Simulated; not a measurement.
# C3H6BBr: one molecule under many settings, part 2 of 2

Gaussian basis; the settings change from run to run.

## 9. HSE06/def2-TZVPD

Options: multiplicity 3, D3(BJ) with three-body dispersion.

Input file in.yaml:

```yaml
crystal:
  periodic: [false, false, false]
  atoms:
    - {symbol: C, position_ang: [-0.839539, 0.188633, 1.129685]}
    - {symbol: C, position_ang: [-0.120996, -0.536445, 0.018120]}
    - {symbol: C, position_ang: [1.266504, -0.015611, -0.471596]}
    - {symbol: B, position_ang: [0.050554, 0.043748, -1.371507]}
    - {symbol: Br, position_ang: [-0.721756, 0.590387, -2.989808]}
    - {symbol: H, position_ang: [-0.771672, 1.272726, 1.005240]}
    - {symbol: H, position_ang: [-0.413429, -0.058688, 2.106480]}
    - {symbol: H, position_ang: [-1.900754, -0.070735, 1.146260]}
    - {symbol: H, position_ang: [-0.167864, -1.622262, 0.092132]}
    - {symbol: H, position_ang: [2.049560, -0.752672, -0.623717]}
    - {symbol: H, position_ang: [1.634693, 0.904019, -0.020791]}
basis:
  gaussian: {orbitals: def2-TZVPD}
magnetization: {spin_polarized: true, initial_magnetization: 2}
hamiltonian: {xc: {name: HSE06}, dispersion: d3bjatm}
output: {forces: true}
```

On the command line:

```sh
> dft run in.yaml --threads 4 --pin off --events-out ev --progress --plain --max-ram 10444MiB
```

Output:

```text
Functional definition: HSE06
  name "HSE06"
  cite "Heyd, Scuseria & Ernzerhof, J. Chem. Phys. 118, 8207 (2003) doi:10.1063/1.1564060"
  cite "Krukau, Vydrov, Izmaylov & Scuseria, J. Chem. Phys. 125, 224106 (2006) doi:10.1063/1.2404663"
  cite "Heyd & Scuseria, J. Chem. Phys. 120, 7274 (2004) doi:10.1063/1.1668634"
  cite "Ernzerhof & Perdew, J. Chem. Phys. 109, 3313 (1998) doi:10.1063/1.476928"
  cite "Perdew, Burke & Ernzerhof, Phys. Rev. Lett. 77, 3865 (1996) doi:10.1103/PhysRevLett.77.3865"
  parent pbe
  parameter a = 0.25
  parameter omega = 0.11/bohr
  # The whole range is PBE's own exchange, as in plane waves. The composition of these papers is wPBEh.
  exchange = pbe_x - a*pbe_x_sr(omega) + a*exact_x_sr(omega)
  correlation = pbe_c
1465 factors; their error is unknown
171 factors; integrals over basis functions are off by at most 1.5e-5 eV
mean field evaluation 1: about -73894.3001 eV, gradient 6.1e1 eV
mean field evaluation 2: about -73729.1333 eV, gradient 1.5e2 eV
mean field evaluation 4: about -73914.4618 eV, gradient 1.6e1 eV
mean field evaluation 8: about -73915.8653 eV, gradient 2.1e-1 eV
mean field evaluation 16: about -73916.1543 eV, gradient 3.0e-3 eV
mean field -73916.15432625 eV, -2716.3685693209 hartree, gradient 6.5e-5 eV, S^2 2.007564; 2 other end points of the search recorded, 0 dependent functions left out
the calculation of the forces begins
reference -73916.15439586 eV, -2716.3685718789 hartree; 33, 31 occupied and 226, 228 virtual orbitals, 1465 factors
Total energy: -73916.31512882 eV, -2716.3744787062 hartree
Atom 0 at    -0.839539     0.188633     1.129685 Å, force    -0.319259     0.286637    -0.495539 eV/Å
Atom 1 at    -0.120996    -0.536445     0.018120 Å, force     2.675257    -0.003006     2.783907 eV/Å
Atom 2 at     1.266504    -0.015611    -0.471596 Å, force    -0.743083    -0.941911     2.585640 eV/Å
Atom 3 at     0.050554     0.043748    -1.371507 Å, force    -1.367544     1.234817    -4.391890 eV/Å
Atom 4 at    -0.721756     0.590387    -2.989808 Å, force    -0.023465    -0.058273     0.152603 eV/Å
Atom 5 at    -0.771672     1.272726     1.005240 Å, force     0.053498    -0.014779    -0.015214 eV/Å
Atom 6 at    -0.413429    -0.058688     2.106480 Å, force     0.113069    -0.183522     0.005418 eV/Å
Atom 7 at    -1.900754    -0.070735     1.146260 Å, force     0.001740    -0.031028     0.019831 eV/Å
Atom 8 at    -0.167864    -1.622262     0.092132 Å, force    -0.192233    -0.251156    -0.272889 eV/Å
Atom 9 at     2.049560    -0.752672    -0.623717 Å, force    -0.020168    -0.307908    -0.373493 eV/Å
Atom 10 at     1.634693     0.904019    -0.020791 Å, force    -0.177812     0.270129     0.001625 eV/Å
Dipole moment:     0.090287    -0.087269     0.442746 e Å
```

Run time: 23 s. Hardware: 4 threads of Arm Neoverse N1, shared host; peak memory 1.1 GiB.

Largest force 4.763 eV/Å, dipole 2.21 D, ⟨S²⟩ 2.008.

## 10. wB97X/cc-pVTZ

in.yaml, as its differences from that of step 9:

```diff
@@ -15,5 +15,3 @@
 basis:
-  gaussian: {orbitals: def2-TZVPD}
-magnetization: {spin_polarized: true, initial_magnetization: 2}
-hamiltonian: {xc: {name: HSE06}, dispersion: d3bjatm}
-output: {forces: true}
+  gaussian: {orbitals: cc-pVTZ}
+hamiltonian: {xc: {name: wB97X}}
```

The command is unchanged.

Output, cut to the lines that bear on the results:

```text
Functional definition: wB97X
  name "wB97X"
  cite "Chai & Head-Gordon, J. Chem. Phys. 128, 084106 (2008) doi:10.1063/1.2834918"
  cite "Becke, J. Chem. Phys. 107, 8554 (1997) doi:10.1063/1.475007"
[...]
  # The coefficients of nought are those of the uniform gas.
[...]
      + exact_x_lr(omega)
[...]
      + integral(e_c_pw_opposite_spin*poly(b97_u_opposite, 1, cos1, cos2, cos3, cos4))
1460 factors; their error is unknown
333 factors; integrals over basis functions are off by at most 1.9e-5 eV
[...]
mean field -73933.59582484 eV, -2717.0095325719 hartree, gradient 3.1e-5 eV, S^2 0.000000; 0 other end points of the search recorded, 0 dependent functions left out
reference -73933.59579178 eV, -2717.0095313568 hartree; 32, 32 occupied and 215, 215 virtual orbitals, 1460 factors
Total energy: -73933.59579178 eV, -2717.0095313568 hartree
```

Run time: 16 s. Hardware: 4 threads of Arm Neoverse N1, shared host; peak memory 0.68 GiB.

## 11. The runs in one table

```
             level  charge  multiplicity              geometry  functions  energy (eV)     time
    B97/def2-TZVPD      -1             2               relaxed        259   -73927.543  2.1 min
      HF/def2-TZVP       0             3                shaken        208   -73854.604     33 s
  LC-wPBE/def2-SVP       0             1                shaken        118   -73907.358    2.6 s
    PBE0-DH/STO-3G       0             1               relaxed         44   -73107.166    2.4 s
r2SCAN/aug-cc-pVTZ      -1             2               relaxed        381   -73930.895     32 s
       MP2/pcseg-2       0             1  shaken, point charge        247   -73877.687      7 s
   r2SCAN50/STO-3G       0             1                shaken         44   -73119.440    3.2 s
  HSE06/def2-TZVPD       0             3               relaxed        259   -73916.315     23 s
     wB97X/cc-pVTZ       0             1               relaxed        247   -73933.596     16 s
```

## 12. Outcome

The summary covers parts 1 to 2.

```
                                         quantity                    value
                                             runs                        9
                                         quickest    PBE0-DH/STO-3G, 2.4 s
                                          slowest  B97/def2-TZVPD, 2.1 min
spread of total energies, same state and geometry                 826.4 eV
```

**Reading.** Run time spans a factor of 53, from PBE0-DH/STO-3G to B97/def2-TZVPD. The jobs differ in tasks and options as well as level. The totals spread over 826 eV; they can't be compared across methods or bases. At the PBE0-D4/def2-TZVP geometry and in the same state, the sound runs without point charges leave forces up to 1.79 eV/Å (PBE0-DH/STO-3G), against 15.3 eV/Å where the atoms were moved.
